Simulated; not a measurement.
# AlGaN2: a Ga vacancy, part 2 of 3

What does a Ga vacancy do to the electrons of AlGaN2 (P-4m2 host)? The defect is relaxed in a supercell and its densities are compared with the perfect crystal's.

DFT PBE, scalar-relativistic, plane waves, PAW. The steps go on from the part before.

## Step 4: The neutral defect

input.yaml reads:

```yaml
crystal:
  lattice:
    - [-6.281754, -6.281754, 0.0]
    - [6.281754, -6.281754, 0.0]
    - [0.0, 6.281754, 8.847676]
  atoms:
    - { symbol: Al, position: [0.8747399261, 0.1274152616, 0.2498617339] }
    - { symbol: Al, position: [0.8779362417, 0.1248693006, 0.7502474192] }
    - { symbol: Al, position: [0.8722476854, 0.6245173532, 0.750157424] }
    - { symbol: Al, position: [0.375162591, 0.1217072469, 0.2498524119] }
    - { symbol: Al, position: [0.6248525778, 0.3739470673, 0.7500708276] }
    - { symbol: Al, position: [0.8748241456, 0.6252692099, 0.2499565974] }
    - { symbol: Al, position: [0.3757566495, 0.1248767911, 0.7500560555] }
    - { symbol: Al, position: [0.6243293973, 0.3747787588, 0.249964565] }
    - { symbol: Al, position: [0.3744168185, 0.6244726166, 0.7500788143] }
    - { symbol: Al, position: [0.6257004599, 0.8744195217, 0.2499676625] }
    - { symbol: Al, position: [0.1252712337, 0.3753370926, 0.7500714893] }
    - { symbol: Al, position: [0.3752359399, 0.6238984931, 0.2499721345] }
    - { symbol: Al, position: [0.6250903908, 0.8720029773, 0.7502669488] }
    - { symbol: Al, position: [0.1220777532, 0.3747378975, 0.2498257567] }
    - { symbol: Al, position: [0.1278619085, 0.8743389458, 0.2498759435] }
    - { symbol: Al, position: [0.1252860757, 0.8775693448, 0.7501606431] }
    - { symbol: Ga, position: [0.000504954, 9.84067e-05, 0.4993518229] }
    - { symbol: Ga, position: [-0.0004303672, 0.5007611233, 0.5006658116] }
    - { symbol: Ga, position: [0.5000281979, -0.0003536721, 2.8686e-06] }
    - { symbol: Ga, position: [0.7500550766, 0.249623441, 0.5000761001] }
    - { symbol: Ga, position: [3.01356e-05, 0.499609477, -1.23088e-05] }
    - { symbol: Ga, position: [0.5011824595, -0.00082997, 0.5006784918] }
    - { symbol: Ga, position: [0.7521561451, 0.2493731511, 0.0018629467] }
    - { symbol: Ga, position: [0.4989274323, 0.498506214, 0.4993650285] }
    - { symbol: Ga, position: [0.7501668345, 0.749791577, -0.001921918] }
    - { symbol: Ga, position: [0.2497035888, 0.2493160389, 0.4993427796] }
    - { symbol: Ga, position: [0.5000628212, 0.4995820017, 1.17075e-05] }
    - { symbol: Ga, position: [0.7503765006, 0.7499557001, 0.5006671625] }
    - { symbol: Ga, position: [0.2479441801, 0.247565553, -0.0019137684] }
    - { symbol: Ga, position: [0.2499073192, 0.7517074771, 0.001968956] }
    - { symbol: Ga, position: [0.2501108404, 0.7496558419, 0.5000620895] }
    - { symbol: "N", position: [0.8097539765, 0.059740734, 0.3692925164] }
    - { symbol: "N", position: [0.7955934358, 0.0636372889, 0.8595354686], spin: 0.43 }
    - { symbol: "N", position: [0.5596150019, 0.3087766442, 0.3692996822] }
    - { symbol: "N", position: [0.8088896712, 0.5582200854, 0.8690158413] }
    - { symbol: "N", position: [0.3108599191, 0.0588776636, 0.3700744628] }
    - { symbol: "N", position: [0.5598347942, 0.309370315, 0.8695640049] }
    - { symbol: "N", position: [0.8092383229, 0.5595480176, 0.3691312488] }
    - { symbol: "N", position: [0.3104610919, 0.0597563133, 0.8689920715] }
    - { symbol: "N", position: [0.5586253379, 0.808531008, 0.8689996578] }
    - { symbol: "N", position: [0.0592687024, 0.3104531385, 0.3700611294] }
    - { symbol: "N", position: [0.3098441849, 0.55940683, 0.8695701073] }
    - { symbol: "N", position: [0.5599731494, 0.8088350515, 0.3691515636] }
    - { symbol: "N", position: [0.0601485995, 0.3100468996, 0.8689894967] }
    - { symbol: "N", position: [0.3092020318, 0.5591885308, 0.3692957559] }
    - { symbol: "N", position: [0.0641251095, 0.7948993232, 0.8593641193], spin: 0.44 }
    - { symbol: "N", position: [0.0601754957, 0.8093353914, 0.3693007213] }
    - { symbol: "N", position: [0.9399656448, 0.4401048271, 0.6307750908] }
    - { symbol: "N", position: [0.6908915791, 0.1899028632, 0.6307900888] }
    - { symbol: "N", position: [0.9399067719, 0.4410731873, 0.1309942268] }
    - { symbol: "N", position: [0.6895892549, 0.1907503522, 0.1309886804] }
    - { symbol: "N", position: [0.9359437671, 0.9355158397, 0.1407052416], spin: 0.44 }
    - { symbol: "N", position: [0.4401083248, 0.4396964667, 0.6308902126] }
    - { symbol: "N", position: [0.6902878577, 0.6898764916, 0.1304861306] }
    - { symbol: "N", position: [0.9407832164, 0.9403907742, 0.6299339872] }
    - { symbol: "N", position: [0.1908497024, 0.1904286553, 0.6308680712] }
    - { symbol: "N", position: [0.4402840318, 0.439850092, 0.130494625] }
    - { symbol: "N", position: [0.6892147538, 0.6888292267, 0.6299551264] }
    - { symbol: "N", position: [0.2048155933, 0.2044071121, 0.1406938432], spin: 0.44 }
    - { symbol: "N", position: [0.4414620063, 0.9395002049, 0.1310085683] }
    - { symbol: "N", position: [0.1911884549, 0.6891805721, 0.1310236537] }
    - { symbol: "N", position: [0.4405441996, 0.9395526649, 0.6307938957] }
    - { symbol: "N", position: [0.1903462522, 0.6904848726, 0.6307738863] }
magnetization:
  spin_polarized: true
basis:
  ecutwfc: 420
  fft_grid_basis: typed
kpoints:
  mp_grid: { grid: [2, 2, 2] }
hamiltonian:
  xc: pbe
  pseudopotentials: { kind: paw }
scf:
  occupations: { method: gaussian, width: 0.05 }
output:
  forces: true
  stress: false
  eigenvalues: true
  bader: true
  write_density: true
  volumetric_format: npy
  populations: true
```

Run with:

```
dft run input.yaml --threads 8 --pin off --max-ram 16384MiB --backend cpu --events-out ev --progress --plain --runs-dir out
```

Output:

```text
Warning: RAYON_NUM_THREADS=8 ignored (pool sized by the plan → 8); use --threads N
[... 10 set-up lines as earlier in the session ...]
Crystal: 63 atoms, lattice volume = 698.266 Å³
Basis set: ecut = 420 eV, 13609 PW (Γ), exchange–correlation on 120×120×150 points (8 copies of the dense FFT grid, shifted against one another)
Bands: 266, of which v1, the nominal top of the filled ones, is band 202 counted from 1 (201 counted from 0)
[... 2 set-up lines as earlier in the session ...]
Magnetic group: BNS 1.1 (UNI 1), of the structure as read, at distance tolerance 8.9e-5 Å
k-points: 8
[... 7 set-up lines as earlier in the session ...]
Initial density: superposition of atomic densities (chi_scale 0.1, normalization cell, long waves kept (reshape's long-wave potential 0.22 eV rms))
Starting moments: Σ|m| = 1.75 μB on 4 of 63 sites
[... 2 set-up lines as earlier in the session ...]
SCF iter   1: F=—  HF=-77713.987034 eV  |F-HF|=—  |Δ(HF+E_count)|=         —  Δρ=6.22e-2 (↑6.15e-2 ↓6.22e-2)  dr2=1.07e2  dr2_m=7.97e-1  M=2.999 μB ∫|m|=3.097 μB  β_m=1.00  ethr=3.10e-3  ⟨swp⟩=5.1  Hψ=15447  notcnv=0  defer=410
preconditioner: auto → Resta (q_TF=auto, 2.489 Å⁻¹)  ε∞=4.0  [insulator: Δε(μ)=0.214 eV  Ē_g=16.372 eV  σ=0.050 eV  W_gap=1.00  n_scr=186 (ndim 8)  ℏωp=28.2 eV  f_vac=0.000  D(μ)=0.05/eV (n_scr^D=0)  ε∞_Penn≈4.0]
spin=Collinear: Resta preconditioning applied to the charge; magnetization (m = ρ↑ − ρ↓) channel mixes plain (no charge-response kernel on spin).
SCF iter   2: F=—  HF=-77691.384853 eV  |F-HF|=—  |Δ(HF+E_count)|=    2.26e1  Δρ=3.30e-2 (↑3.30e-2 ↓3.29e-2)  dr2=2.97e1  dr2_m=1.06e-2  M=3.000 μB ∫|m|=3.190 μB  β_m=1.00  ethr=3.10e-3  ⟨swp⟩=2.8  Hψ=8227  notcnv=0  defer=930
SCF iter   3: F=—  HF=-77683.861205 eV  |F-HF|=—  |Δ(HF+E_count)|=    7.52e0  Δρ=1.57e-2 (↑1.57e-2 ↓1.56e-2)  dr2=3.70e0  dr2_m=5.30e-3  M=3.000 μB ∫|m|=3.216 μB  β_m=0.30  ethr=3.10e-3  ⟨swp⟩=3.6  Hψ=7848  notcnv=0  defer=926
[... 5 lines left out ...]
spin-set hold released at iteration 7 (site moments contracting): the magnetisation degrees of freedom join the quasi-Newton model from the next iteration; the mixer history was flushed
[... 4 lines left out ...]
SCF iter  12: F=—  HF=-77683.367192 eV  |F-HF|=—  |Δ(HF+E_count)|=   5.66e-7  Δρ=5.27e-6 (↑4.23e-6 ↓5.27e-6)  dr2=6.13e-7  dr2_m=3.92e-8  M=3.000 μB ∫|m|=3.254 μB  β_m=0.73  ethr=1.93e-9  ⟨swp⟩=2.0  Hψ=6098  notcnv=0  defer=934
SCF iter  13: F=—  HF=-77683.367192 eV  |F-HF|=—  |Δ(HF+E_count)|=   4.05e-7  Δρ=1.78e-6 (↑1.70e-6 ↓1.78e-6)  dr2=1.04e-7  dr2_m=3.17e-9  M=3.000 μB ∫|m|=3.254 μB  β_m=0.76  ethr=1.52e-10  ⟨swp⟩=2.5  Hψ=6233  notcnv=0  defer=934
SCF iter  14: F=-77683.367193 eV  HF=-77683.367193 eV  |F-HF|=1.16e-8  |Δ(HF+E_count)|=   5.65e-8  Δρ=9.82e-7 (↑8.05e-7 ↓9.82e-7)  dr2=2.58e-8  dr2_m=8.26e-10  M=3.000 μB ∫|m|=3.254 μB  ethr=2.48e-11  ⟨swp⟩=18.0  Hψ=25015  notcnv=0
[... 111 lines left out ...]
    16     Ga     12.2664    -0.0024
    17     Ga     12.2665    -0.0024
    18     Ga     12.2582     0.0002
    19     Ga     12.2710     0.0091
    20     Ga     12.2582     0.0002
    21     Ga     12.2665    -0.0024
    22     Ga     12.2603    -0.0156
    23     Ga     12.2665    -0.0024
    24     Ga     12.2603    -0.0157
    25     Ga     12.2638    -0.0004
    26     Ga     12.2687     0.0031
    27     Ga     12.2639    -0.0004
    28     Ga     12.2603    -0.0157
    29     Ga     12.2603    -0.0157
    30     Ga     12.2710     0.0091
    31      N      5.8610     0.0435
    32      N      5.7221     0.6415
    33      N      5.8610     0.0435
    34      N      5.8766     0.0002
    35      N      5.8772     0.0020
    36      N      5.8658     0.0486
    37      N      5.8693     0.0052
    38      N      5.8766     0.0002
    39      N      5.8766     0.0002
    40      N      5.8772     0.0020
    41      N      5.8657     0.0488
    42      N      5.8693     0.0052
    43      N      5.8766     0.0002
    44      N      5.8609     0.0436
    45      N      5.7205     0.6454
    46      N      5.8609     0.0436
    47      N      5.8610     0.0435
    48      N      5.8610     0.0433
    49      N      5.8767     0.0002
    50      N      5.8766     0.0002
    51      N      5.7203     0.6458
    52      N      5.8693     0.0052
    53      N      5.8657     0.0489
    54      N      5.8772     0.0020
    55      N      5.8693     0.0052
    56      N      5.8658     0.0488
    57      N      5.8772     0.0020
    58      N      5.7207     0.6450
    59      N      5.8766     0.0002
    60      N      5.8766     0.0002
    61      N      5.8610     0.0434
    62      N      5.8609     0.0436
  spilling = 0.003819 (of n_electrons = 403.000000)
--- Bader charges: 63 sites ---
  site symbol  charge [e]  shift [e]    m [muB]
     0     Al      2.4321     0.0014    -0.0006
     1     Al      2.4321     0.0014    -0.0005
     2     Al      2.4320     0.0014    -0.0006
     3     Al      2.4321     0.0014    -0.0006
     4     Al      2.4302     0.0013    -0.0002
     5     Al      2.4302     0.0013    -0.0002
     6     Al      2.4302     0.0013    -0.0002
     7     Al      2.4302     0.0013    -0.0002
     8     Al      2.4302     0.0013    -0.0002
     9     Al      2.4302     0.0013    -0.0002
    10     Al      2.4302     0.0013    -0.0002
    11     Al      2.4302     0.0013    -0.0002
    12     Al      2.4321     0.0014    -0.0005
    13     Al      2.4321     0.0014    -0.0006
    14     Al      2.4321     0.0014    -0.0006
    15     Al      2.4321     0.0014    -0.0006
    16     Ga      1.5384     0.0119    -0.0009
    17     Ga      1.5384     0.0119    -0.0009
    18     Ga      1.5436     0.0119     0.0001
    19     Ga      1.5312     0.0119     0.0114
    20     Ga      1.5436     0.0119     0.0001
    21     Ga      1.5383     0.0119    -0.0009
    22     Ga      1.5474     0.0124    -0.0013
    23     Ga      1.5384     0.0119    -0.0009
    24     Ga      1.5476     0.0124    -0.0014
    25     Ga      1.5395     0.0119     0.0000
    26     Ga      1.5346     0.0119     0.0060
    27     Ga      1.5394     0.0119     0.0000
    28     Ga      1.5475     0.0124    -0.0014
    29     Ga      1.5475     0.0124    -0.0013
    30     Ga      1.5313     0.0119     0.0115
    31      N     -1.9581     0.0054     0.0419
    32      N     -1.6796     0.0026     0.6119
    33      N     -1.9581     0.0054     0.0419
    34      N     -1.9857     0.0053    -0.0013
    35      N     -1.9878     0.0052     0.0005
    36      N     -1.9684     0.0051     0.0453
    37      N     -1.9801     0.0053     0.0046
    38      N     -1.9857     0.0053    -0.0013
    39      N     -1.9856     0.0053    -0.0013
    40      N     -1.9878     0.0052     0.0005
    41      N     -1.9682     0.0051     0.0455
    42      N     -1.9801     0.0053     0.0046
    43      N     -1.9856     0.0053    -0.0013
    44      N     -1.9580     0.0054     0.0419
    45      N     -1.6770     0.0026     0.6156
    46      N     -1.9580     0.0054     0.0420
    47      N     -1.9580     0.0054     0.0419
    48      N     -1.9582     0.0054     0.0417
    49      N     -1.9858     0.0053    -0.0013
    50      N     -1.9858     0.0053    -0.0013
    51      N     -1.6767     0.0026     0.6160
    52      N     -1.9801     0.0053     0.0046
    53      N     -1.9682     0.0051     0.0456
    54      N     -1.9877     0.0052     0.0005
    55      N     -1.9802     0.0053     0.0046
    56      N     -1.9683     0.0051     0.0455
    57      N     -1.9877     0.0052     0.0005
    58      N     -1.6773     0.0026     0.6152
    59      N     -1.9858     0.0053    -0.0013
    60      N     -1.9858     0.0053    -0.0013
    61      N     -1.9581     0.0054     0.0418
    62      N     -1.9580     0.0054     0.0419
  estimated error of the sums over rays = 6.3e-4 e
```

Wall time 2.3 min (8 threads of Arm Neoverse V2, shared host); peak memory 7.1 GiB.

Spin density, up less down.

Spin density, up less down in a lattice plane of the grid's cell (edges 8.88 and 8.88 Å, at 0.000 of the third edge), which holds Ga.

Values in 10⁻³ e/Å³, 12 rows by 12 columns:
```
-0.83 12.80  6.46 -0.37  0.36  0.06 -0.03  0.06  0.36 -0.37  6.44 12.76
-0.07  6.53 -1.52 -1.55  0.11  0.07  0.02  0.07  0.11 -1.54 -1.53  6.53
-0.53 -0.38 -1.56 25.66 -0.68 -0.08 -0.09 -0.08 -0.68 25.70 -1.55 -0.38
-0.27  0.36  0.10 -0.68  0.13  0.22  0.01  0.21  0.13 -0.68  0.10  0.36
 0.01  0.06  0.07 -0.08  0.22  0.02  0.22  0.02  0.22 -0.08  0.07  0.06
 0.77 -0.03  0.02 -0.09  0.01  0.22 11.29  0.22  0.01 -0.09  0.02 -0.03
 0.01  0.05  0.07 -0.08  0.21  0.02  0.22  0.02  0.21 -0.08  0.07  0.05
-0.25  0.35  0.11 -0.68  0.14  0.21  0.01  0.22  0.15 -0.68  0.11  0.35
-0.53 -0.37 -1.50 25.63 -0.68 -0.08 -0.09 -0.08 -0.68 25.54 -1.48 -0.38
-0.11  6.37 -1.65 -1.51  0.10  0.07  0.02  0.07  0.10 -1.49 -1.66  6.35
-1.01 12.79  6.47 -0.38  0.36  0.06 -0.03  0.05  0.35 -0.39  6.41 12.79
-4.63 -0.87 -0.07 -0.52 -0.26  0.01  0.77  0.01 -0.26 -0.53 -0.10 -0.96
```
Columns run along the first of these edges and rows up along the second, over one cell in 12 and 12 even steps from the bottom left corner. Atoms in the plane (fractional): Ga at (0.50, 1.00), Ga at (0.00, 0.50), Ga at (0.75, 0.25), Ga at (0.75, 0.75), Ga at (0.50, 0.50), Ga at (0.25, 0.25), Ga at (0.25, 0.75).

**What does the spin density show?**

The supercell carries 3.0 μB. The unpaired spin is localised: about 80 % lies on the atoms within 3.2 Å of the site, which are 25 % of all atoms; mostly on four N atoms 2.1 Å from the site (80 % together).

Density of the defect cell less that of the perfect one in a lattice plane of the grid's cell (edges 8.88 and 8.88 Å, at 0.000 of the third edge), which holds Ga.

Ten even steps from ' ' (-49.22 e/Å³) to '@' (0.88 e/Å³):
```
%%@@@@@@@@@@@@@@@@@@@@@@@@@@@@@@@@@@@@@@@@@@@@@@
@@@@@@@@@@@@@@@@@@@@@@@@@@@@@@@@@@@@@@@@@@@@@@@@
@@@@@@@@@@@@@@@@@@@@@@@@@@@@@@@@@@@@@@@@@@@@@@@@
@@@@@@@@@@@@@@@@@@@@@@@@@@@@@@@@@@@@@@@@@@@@@@@@
@@@@@@@@@@@@@@@@@@@@@@@@@@@@@@@@@@@@@@@@@@@@@@@@
@@@@@@@@@@@@@@@@@@@@@@@@@@@@@@@@@@@@@@@@@@@@@@@@
@@@@@@@@@@@@@@@@@@@@@@@@@@@@@@@@@@@@@@@@@@@@@@@@
@@@@@@@@@@@@@@@@@@@@@@@@@@@@@@@@@@@@@@@@@@@@@@@@
@@@@@@@@@@@@@@@@@@@@@@@@@@@@@@@@@@@@@@@@@@@@@@@@
@@@@@@@@@@@@@@@@@@@@@@@@@@@@@@@@@@@@@@@@@@@@@@@@
@@@@@@@@@@@@@@@@@@@@@@@@@@@@@@@@@@@@@@@@@@@@@@@@
@@@@@@@@@@@@@@@@@@@@@@@@@@@@@@@@@@@@@@@@@@@@@@@@
@@@@@@@@@@@@@@@@@@@@@@@@@@@@@@@@@@@@@@@@@@@@@@@@
@@@@@@@@@@@@@@@@@@@@@@@@@@@@@@@@@@@@@@@@@@@@@@@@
@@@@@@@@@@@@@@@@@@@@@@@@@@@@@@@@@@@@@@@@@@@@@@@@
@@@@@@@@@@@@@@@@@@@@@@@@@@@@@@@@@@@@@@@@@@@@@@@@
@@@@@@@@@@@@@@@@@@@@@@@@@@@@@@@@@@@@@@@@@@@@@@@@
@@@@@@@@@@@@@@@@@@@@@@@@@@@@@@@@@@@@@@@@@@@@@@@@
%%@@@@@@@@@@@@@@@@@@@@@@@@@@@@@@@@@@@@@@@@@@@@@@
  ##@@@@@@@@@@@@@@@@@@@@@@@@@@@@@@@@@@@@@@@@@@##
```
Columns run along the first of these edges and rows up along the second, over one cell in 24 and 20 even steps from the bottom left corner. Atoms in the plane (fractional): Ga at (0.50, 1.00), Ga at (0.00, 0.50), Ga at (0.75, 0.25), Ga at (0.75, 0.75), Ga at (0.50, 0.50), Ga at (0.25, 0.25), Ga at (0.25, 0.75).

## Step 5: Energy-resolved densities of the defect cell

Changes to input.yaml since step 4:

```diff
@@ -25,3 +25,3 @@
     - { symbol: Ga, position: [0.5000281979, -0.0003536721, 2.8686e-06] }
-    - { symbol: Ga, position: [0.7500550766, 0.249623441, 0.5000761001] }
+    - { symbol: Ga, position: [0.7500550766, 0.249623441, 0.5000761001], spin: 0.01 }
     - { symbol: Ga, position: [3.01356e-05, 0.499609477, -1.23088e-05] }
@@ -36,9 +36,9 @@
     - { symbol: Ga, position: [0.2499073192, 0.7517074771, 0.001968956] }
-    - { symbol: Ga, position: [0.2501108404, 0.7496558419, 0.5000620895] }
-    - { symbol: "N", position: [0.8097539765, 0.059740734, 0.3692925164] }
+    - { symbol: Ga, position: [0.2501108404, 0.7496558419, 0.5000620895], spin: 0.01 }
+    - { symbol: "N", position: [0.8097539765, 0.059740734, 0.3692925164], spin: 0.03 }
     - { symbol: "N", position: [0.7955934358, 0.0636372889, 0.8595354686], spin: 0.43 }
-    - { symbol: "N", position: [0.5596150019, 0.3087766442, 0.3692996822] }
+    - { symbol: "N", position: [0.5596150019, 0.3087766442, 0.3692996822], spin: 0.03 }
     - { symbol: "N", position: [0.8088896712, 0.5582200854, 0.8690158413] }
     - { symbol: "N", position: [0.3108599191, 0.0588776636, 0.3700744628] }
-    - { symbol: "N", position: [0.5598347942, 0.309370315, 0.8695640049] }
+    - { symbol: "N", position: [0.5598347942, 0.309370315, 0.8695640049], spin: 0.04 }
     - { symbol: "N", position: [0.8092383229, 0.5595480176, 0.3691312488] }
@@ -47,10 +47,10 @@
     - { symbol: "N", position: [0.0592687024, 0.3104531385, 0.3700611294] }
-    - { symbol: "N", position: [0.3098441849, 0.55940683, 0.8695701073] }
+    - { symbol: "N", position: [0.3098441849, 0.55940683, 0.8695701073], spin: 0.04 }
     - { symbol: "N", position: [0.5599731494, 0.8088350515, 0.3691515636] }
     - { symbol: "N", position: [0.0601485995, 0.3100468996, 0.8689894967] }
-    - { symbol: "N", position: [0.3092020318, 0.5591885308, 0.3692957559] }
+    - { symbol: "N", position: [0.3092020318, 0.5591885308, 0.3692957559], spin: 0.03 }
     - { symbol: "N", position: [0.0641251095, 0.7948993232, 0.8593641193], spin: 0.44 }
-    - { symbol: "N", position: [0.0601754957, 0.8093353914, 0.3693007213] }
-    - { symbol: "N", position: [0.9399656448, 0.4401048271, 0.6307750908] }
-    - { symbol: "N", position: [0.6908915791, 0.1899028632, 0.6307900888] }
+    - { symbol: "N", position: [0.0601754957, 0.8093353914, 0.3693007213], spin: 0.03 }
+    - { symbol: "N", position: [0.9399656448, 0.4401048271, 0.6307750908], spin: 0.03 }
+    - { symbol: "N", position: [0.6908915791, 0.1899028632, 0.6307900888], spin: 0.03 }
     - { symbol: "N", position: [0.9399067719, 0.4410731873, 0.1309942268] }
@@ -59,6 +59,6 @@
     - { symbol: "N", position: [0.4401083248, 0.4396964667, 0.6308902126] }
-    - { symbol: "N", position: [0.6902878577, 0.6898764916, 0.1304861306] }
+    - { symbol: "N", position: [0.6902878577, 0.6898764916, 0.1304861306], spin: 0.04 }
     - { symbol: "N", position: [0.9407832164, 0.9403907742, 0.6299339872] }
     - { symbol: "N", position: [0.1908497024, 0.1904286553, 0.6308680712] }
-    - { symbol: "N", position: [0.4402840318, 0.439850092, 0.130494625] }
+    - { symbol: "N", position: [0.4402840318, 0.439850092, 0.130494625], spin: 0.04 }
     - { symbol: "N", position: [0.6892147538, 0.6888292267, 0.6299551264] }
@@ -67,4 +67,4 @@
     - { symbol: "N", position: [0.1911884549, 0.6891805721, 0.1310236537] }
-    - { symbol: "N", position: [0.4405441996, 0.9395526649, 0.6307938957] }
-    - { symbol: "N", position: [0.1903462522, 0.6904848726, 0.6307738863] }
+    - { symbol: "N", position: [0.4405441996, 0.9395526649, 0.6307938957], spin: 0.03 }
+    - { symbol: "N", position: [0.1903462522, 0.6904848726, 0.6307738863], spin: 0.03 }
 magnetization:
@@ -81,2 +81,3 @@
   occupations: { method: gaussian, width: 0.05 }
+  n_extra_bands: 24
 output:
@@ -85,5 +86,20 @@
   eigenvalues: true
-  bader: true
-  write_density: true
+  bader: false
+  write_density: false
   volumetric_format: npy
   populations: true
+  band_densities:
+    - { e_range: [-0.88, -0.27] }
+    - { e_range: [0.26, 0.87] }
+    - { e_range: [0.24, 0.68] }
+  dos:
+    e_range: [-30, 8]
+    de: 0.02
+    method: { smearing: { sigma: 0.03, scheme: gaussian } }
+    projected: { site_lists: { Al: [Al], Ga: [Ga], "N": ["N"] } }
+checkpoint:
+  read: start.run
+  write: ck
+  compress: false
+  write_wavefunctions: false
+  write_every: 100000
```

Run with:

```
dft run input.yaml --threads 8 --pin off --max-ram 16384MiB --backend cpu --events-out ev --progress --plain --runs-dir out
```

Output, shortened:

```text
Warning: the band count 226 (scf.n_extra_bands) hosts the net moment |M| = 2.1700 μB (N_el = 403) but caps the reachable moment at 2·n_bands − N_el = 49.0000 μB, below the 266 bands that the automatic rule leaves for it — a moment growing past the seed, or the majority channel's smearing [...]
Warning: checkpoint.read: spin seed differs: saved 712863c812cb…, current f4bda7006936…; the loaded state replaces the seed-built initial guess (but the starting_ns of a DFT+U solve that opens without the state's occupation matrices), so the run may converge into the producing seed's [...]
Warning: RAYON_NUM_THREADS=8 ignored (pool sized by the plan → 8); use --threads N
[...]
    51      N      5.7203     0.6458
    52      N      5.8693     0.0052
    53      N      5.8657     0.0489
    54      N      5.8772     0.0020
    55      N      5.8693     0.0052
    56      N      5.8658     0.0488
    57      N      5.8772     0.0020
    58      N      5.7207     0.6450
    59      N      5.8766     0.0002
    60      N      5.8766     0.0002
    61      N      5.8610     0.0434
    62      N      5.8610     0.0436
  spilling = 0.003819 (of n_electrons = 403.000000)
--- Band densities, each state counted as filled ---
  window                                       electrons  max residual (eV)  cut levels
  e_range: [-0.88, -0.27]            7.500000 + 6.250000             2.0e-6           0
  e_range: [0.26, 0.87]              0.000000 + 3.000000             5.0e-5           0
  e_range: [0.24, 0.68]              0.000000 + 3.000000             5.0e-5           0
```

Wall time 39 s (8 threads of Arm Neoverse V2, shared host); peak memory 6.6 GiB.

A state near the Fermi level.

- The state is localised: about 75 % lies on the atoms within 3.2 Å of the site, which are 25 % of all atoms; mostly on four N atoms 2.1 Å from the site (75 % together).
- Its character is N 2p (90 %).
- The window holds 3 spin-orbitals, empty, all of one spin.
- The perfect supercell's gap is 2.8 eV at this level.

(Continued in part 3 of 3.)
